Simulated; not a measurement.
# C2H10HfN2: a spread of methods and bases, part 2 of 2

Gaussian basis; the settings change from run to run. The steps go on from the part before.

## Step 7: wB97X-V/def2-SVPD

Set apart from the defaults: multiplicity 3, atoms shaken by 0.03 Å, the search for lower states set to off.

in.yaml

```yaml
crystal:
  periodic: [false, false, false]
  atoms:
    - {symbol: C, position_ang: [-1.984160, -0.081785, 0.511382]}
    - {symbol: Hf, position_ang: [0.117091, 0.213323, 0.014940]}
    - {symbol: C, position_ang: [0.888429, -1.708035, -0.753518]}
    - {symbol: N, position_ang: [1.124193, 0.753633, 1.729740]}
    - {symbol: N, position_ang: [0.291258, 1.651034, -1.451770]}
    - {symbol: H, position_ang: [-2.500820, 0.789745, 0.746011]}
    - {symbol: H, position_ang: [-2.530851, -0.602676, -0.277212]}
    - {symbol: H, position_ang: [-2.177471, -0.709055, 1.345239]}
    - {symbol: H, position_ang: [0.996419, -2.479586, 0.036976]}
    - {symbol: H, position_ang: [1.929138, -1.615606, -1.148758]}
    - {symbol: H, position_ang: [0.254951, -2.222115, -1.462476]}
    - {symbol: H, position_ang: [1.134103, 0.190210, 2.535485]}
    - {symbol: H, position_ang: [1.701569, 1.601559, 1.871822]}
    - {symbol: H, position_ang: [-0.304165, 2.449990, -1.609680]}
    - {symbol: H, position_ang: [1.068256, 1.673327, -2.125564]}
basis:
  gaussian: {orbitals: def2-SVPD}
magnetization: {spin_polarized: true, initial_magnetization: 2}
hamiltonian: {xc: {name: wB97X-V}}
scf: {lower_state_search: off}
output: {forces: true}
```

Run with:

```console
$ dft run in.yaml --threads 4 --pin off --events-out ev --progress --plain --max-ram 11315MiB
```

Output, cut to the lines that bear on the results:

```text
Functional definition: wB97X-V
  name "wB97X-V"
  cite "Mardirossian & Head-Gordon, Phys. Chem. Chem. Phys. 16, 9904 (2014) doi:10.1039/C3CP54374A"
  cite "Becke, J. Chem. Phys. 107, 8554 (1997) doi:10.1063/1.475007"
  cite "Vydrov & Van Voorhis, J. Chem. Phys. 133, 244103 (2010) doi:10.1063/1.3521275"
[...]
      + integral(e_c_pw_opposite_spin*poly(b97_u_opposite, cos0, cos1)) + vv10(b, c)
[...]
1651 factors; their error is unknown
665 factors; integrals over basis functions are off by at most 2.6e-6 eV
[...]
mean field -6514.37598554 eV, -239.3989018661 hartree, gradient 2.8e-6 eV, S^2 2.008804; 0 other end points of the search recorded, 0 dependent functions left out
[...]
reference -6514.37598233 eV, -239.3989017478 hartree; 25, 23 occupied and 170, 172 virtual orbitals, 1651 factors
Total energy: -6514.37598233 eV, -239.3989017478 hartree
[...]
Atom 7 at    -2.177471    -0.709055     1.345239 Å, force     0.359308    -1.093011     1.484204 eV/Å
Atom 8 at     0.996419    -2.479586     0.036976 Å, force    -0.290309     0.702797     0.626051 eV/Å
Atom 9 at     1.929138    -1.615606    -1.148758 Å, force    -0.312039     0.576084    -0.116068 eV/Å
Atom 10 at     0.254951    -2.222115    -1.462476 Å, force    -0.683111     0.247122    -0.841230 eV/Å
Atom 11 at     1.134103     0.190210     2.535485 Å, force     0.215144    -0.769934     1.641406 eV/Å
Atom 12 at     1.701569     1.601559     1.871822 Å, force    -0.504529    -0.743785    -0.001083 eV/Å
Atom 13 at    -0.304165     2.449990    -1.609680 Å, force    -0.169222     0.247842    -0.174638 eV/Å
Atom 14 at     1.068256     1.673327    -2.125564 Å, force    -0.397688     0.124664     0.286830 eV/Å
Dipole moment:     0.128384    -0.343922    -0.065824 e Å
Checks for a lower state left out: stability, starts, cluster_reference, orbital_swaps, neighbouring_geometries, increment
```

Wall time 11 s (4 threads of Intel Xeon 6975P-C, shared host); peak memory 0.87 GiB.

Largest force 4.050 eV/Å, dipole 1.79 D, ⟨S²⟩ 2.009.

## Step 8: B97M-V/def2-SVP

Set apart from the defaults: a point charge of 2.00 e beside it.

in.yaml

```yaml
crystal:
  periodic: [false, false, false]
  atoms:
    - {symbol: C, position_ang: [-2.025490, -0.087324, 0.519351]}
    - {symbol: Hf, position_ang: [0.123250, 0.226384, -0.005876]}
    - {symbol: C, position_ang: [0.924208, -1.734345, -0.716597]}
    - {symbol: N, position_ang: [1.120016, 0.735091, 1.692221]}
    - {symbol: N, position_ang: [0.334939, 1.669155, -1.423852]}
    - {symbol: H, position_ang: [-2.552360, 0.851358, 0.729973]}
    - {symbol: H, position_ang: [-2.557298, -0.578498, -0.306429]}
    - {symbol: H, position_ang: [-2.147946, -0.723675, 1.404393]}
    - {symbol: H, position_ang: [0.982271, -2.475428, 0.090165]}
    - {symbol: H, position_ang: [1.931484, -1.652159, -1.142907]}
    - {symbol: H, position_ang: [0.276388, -2.157166, -1.496127]}
    - {symbol: H, position_ang: [1.144505, 0.156835, 2.522325]}
    - {symbol: H, position_ang: [1.660590, 1.569378, 1.869042]}
    - {symbol: H, position_ang: [-0.291187, 2.449563, -1.572604]}
    - {symbol: H, position_ang: [1.054930, 1.700033, -2.133675]}
basis:
  gaussian: {orbitals: def2-SVP, point_charges: [{charge: 2.00, position_ang: [5.427, -0.439, 0.138]}]}
hamiltonian: {xc: {name: B97M-V}}
output: {forces: true}
```

The command is unchanged.

Output, cut to the lines that bear on the results:

```text
Functional definition: B97M-V
  name "B97M-V"
  cite "Mardirossian & Head-Gordon, J. Chem. Phys. 142, 074111 (2015) doi:10.1063/1.4907719"
  cite "Becke, J. Chem. Phys. 107, 8554 (1997) doi:10.1063/1.475007"
  cite "Vydrov & Van Voorhis, J. Chem. Phys. 133, 244103 (2010) doi:10.1063/1.3521275"
  # Of w^i u^j: cxij and so on, Table III.
[...]
  gx(w, u) = cx00 + cx01*u + cx02*u^2 + (cx10 + cx11*u)*w
  gss(w, u) = css00 + css02*u^2 + css10*w + (css32*w^3 + css42*w^4)*u^2
  gos(w, u) = cos00 + cos01*u + cos03*u^3 + cos10*w + cos32*w^3*u^2
[...]
      + integral(e_c_pw_mod_opposite_spin*gos(b97_w_opposite, b97_u_opposite)) + vv10(b, c)
1554 factors; their error is unknown
[...]
mean field -6522.08630491 eV, -239.6822508765 hartree, gradient 2.2e-5 eV, S^2 0.000000; 0 other end points of the search recorded, 0 dependent functions left out
[...]
Atom 5 at    -2.552360     0.851358     0.729973 Å, force    -0.087328     0.115285     0.024886 eV/Å
Atom 6 at    -2.557298    -0.578498    -0.306429 Å, force    -0.067335    -0.052504    -0.122514 eV/Å
Atom 7 at    -2.147946    -0.723675     1.404393 Å, force    -0.046910    -0.088201     0.133816 eV/Å
Atom 8 at     0.982271    -2.475428     0.090165 Å, force    -0.005706    -0.172758     0.078482 eV/Å
Atom 9 at     1.931484    -1.652159    -1.142907 Å, force     0.389716    -0.143250    -0.301949 eV/Å
Atom 10 at     0.276388    -2.157166    -1.496127 Å, force     0.039078    -0.040781    -0.106471 eV/Å
Atom 11 at     1.144505     0.156835     2.522325 Å, force    -0.177482     0.021713     0.345690 eV/Å
Atom 12 at     1.660590     1.569378     1.869042 Å, force    -0.154215     0.319521     0.297929 eV/Å
Atom 13 at    -0.291187     2.449563    -1.572604 Å, force    -0.118951     0.229308    -0.124872 eV/Å
Atom 14 at     1.054930     1.700033    -2.133675 Å, force    -0.037980     0.106570    -0.305528 eV/Å
Dipole moment:    -0.649254     0.359861     0.018157 e Å
```

Wall time 3.6 s (4 threads of Intel Xeon 6975P-C, shared host).

Largest force 1.501 eV/Å, dipole 3.57 D.

## Step 9: r2SCAN50/def2-SVP

This run has D3(BJ) with three-body dispersion.

Edit in.yaml of step 8 so:

```diff
@@ -19,4 +19,4 @@
 basis:
-  gaussian: {orbitals: def2-SVP, point_charges: [{charge: 2.00, position_ang: [5.427, -0.439, 0.138]}]}
-hamiltonian: {xc: {name: B97M-V}}
+  gaussian: {orbitals: def2-SVP}
+hamiltonian: {xc: {name: r2SCAN50}, dispersion: d3bjatm}
 output: {forces: true}
```

Launched as before.

Output, cut to the lines that bear on the results:

```text
Functional definition: r2SCAN50
  name "r2SCAN50"
  cite "Bursch, Neugebauer, Ehlert & Grimme, J. Chem. Phys. 156, 134105 (2022) doi:10.1063/5.0086040"
  cite "Furness, Kaplan, Ning, Perdew & Sun, J. Phys. Chem. Lett. 11, 8208 (2020) doi:10.1021/acs.jpclett.0c02405"
  cite "Furness, Kaplan, Ning, Perdew & Sun, J. Phys. Chem. Lett. 11, 9248 (2020) doi:10.1021/acs.jpclett.0c03077"
  parent r2scan
[...]
1425 factors; integrals over basis functions are off by at most 1.2e-3 eV
[...]
mean field -6515.95697690 eV, -239.4570022269 hartree, gradient 3.5e-5 eV, S^2 0.000000; 0 other end points of the search recorded, 0 dependent functions left out
[...]
reference -6515.95699549 eV, -239.4570029101 hartree; 24, 24 occupied and 114, 114 virtual orbitals, 1425 factors
Total energy: -6516.07084791 eV, -239.4611869093 hartree
[...]
Atom 5 at    -2.552360     0.851358     0.729973 Å, force     0.000522    -0.016345     0.004065 eV/Å
Atom 6 at    -2.557298    -0.578498    -0.306429 Å, force    -0.002363     0.013739     0.020967 eV/Å
Atom 7 at    -2.147946    -0.723675     1.404393 Å, force    -0.008100     0.009753    -0.012119 eV/Å
Atom 8 at     0.982271    -2.475428     0.090165 Å, force     0.003263     0.004977    -0.018645 eV/Å
Atom 9 at     1.931484    -1.652159    -1.142907 Å, force    -0.011215    -0.010388     0.008340 eV/Å
Atom 10 at     0.276388    -2.157166    -1.496127 Å, force     0.024417     0.000574     0.012286 eV/Å
Atom 11 at     1.144505     0.156835     2.522325 Å, force     0.015971     0.091580    -0.084631 eV/Å
Atom 12 at     1.660590     1.569378     1.869042 Å, force    -0.049991    -0.101704     0.016085 eV/Å
Atom 13 at    -0.291187     2.449563    -1.572604 Å, force     0.093988    -0.074001    -0.008034 eV/Å
Atom 14 at     1.054930     1.700033    -2.133675 Å, force    -0.092543     0.030049     0.069316 eV/Å
Dipole moment:     0.151152     0.278309    -0.009512 e Å
```

Wall time 2.2 s (4 threads of Intel Xeon 6975P-C, shared host).

Largest force 0.126 eV/Å, dipole 1.52 D.

## Step 10: The runs in one table

```csv
level,charge,multiplicity,geometry,functions,energy (eV),time
wB97X/def2-mTZVP,0,1,shaken,142,-6525.880,4.7 s
RPA/def2-SVPD,0,1,relaxed,195,-6501.864,3.8 s
SVWN5/ANO-RCC-VTZP,0,1,relaxed,364,-415262.460,10 s
B2GP-PLYP/ANO-RCC-VTZP,-1,2,relaxed,364,-415531.155,2.8 min
r2SCAN50/def2-TZVPD,0,1,relaxed,281,-6522.545,4.9 s
wB97X-V/def2-SVPD,0,3,shaken,195,-6514.376,11 s
B97M-V/def2-SVP,0,1,"relaxed, point charge",138,-6522.086,3.6 s
r2SCAN50/def2-SVP,0,1,relaxed,138,-6516.071,2.2 s
```

## Step 11: Summary of results

What follows sums up all 2 parts.

| quantity | value |
| --- | --- |
| runs | 8 |
| quickest | r2SCAN50/def2-SVP, 2.2 s |
| slowest | B2GP-PLYP/ANO-RCC-VTZP, 2.8 min |
| spread of total energies, same state and geometry | 408760.6 eV |
| dipole, same state and geometry | 1.37 to 1.52 D |

What this shows: Run time spans a factor of 76, from r2SCAN50/def2-SVP to B2GP-PLYP/ANO-RCC-VTZP. The jobs differ in tasks and options as well as level. Total energies at one charge and spin differ by 408761 eV between levels, so only differences within one level mean anything. Some of these runs are scalar-relativistic and others not, which shifts the totals of all-electron atoms past neon by several eV an atom and more; core potentials, where a basis has them, take the core out of the total altogether. At the PBE0-D4/def2-TZVP geometry and in the same state, the sound runs without point charges leave forces up to 1.36 eV/Å (SVWN5/ANO-RCC-VTZP), against 4.0 eV/Å where the atoms were moved. At that geometry and state the dipole changes by 11 % between the lowest and highest value.
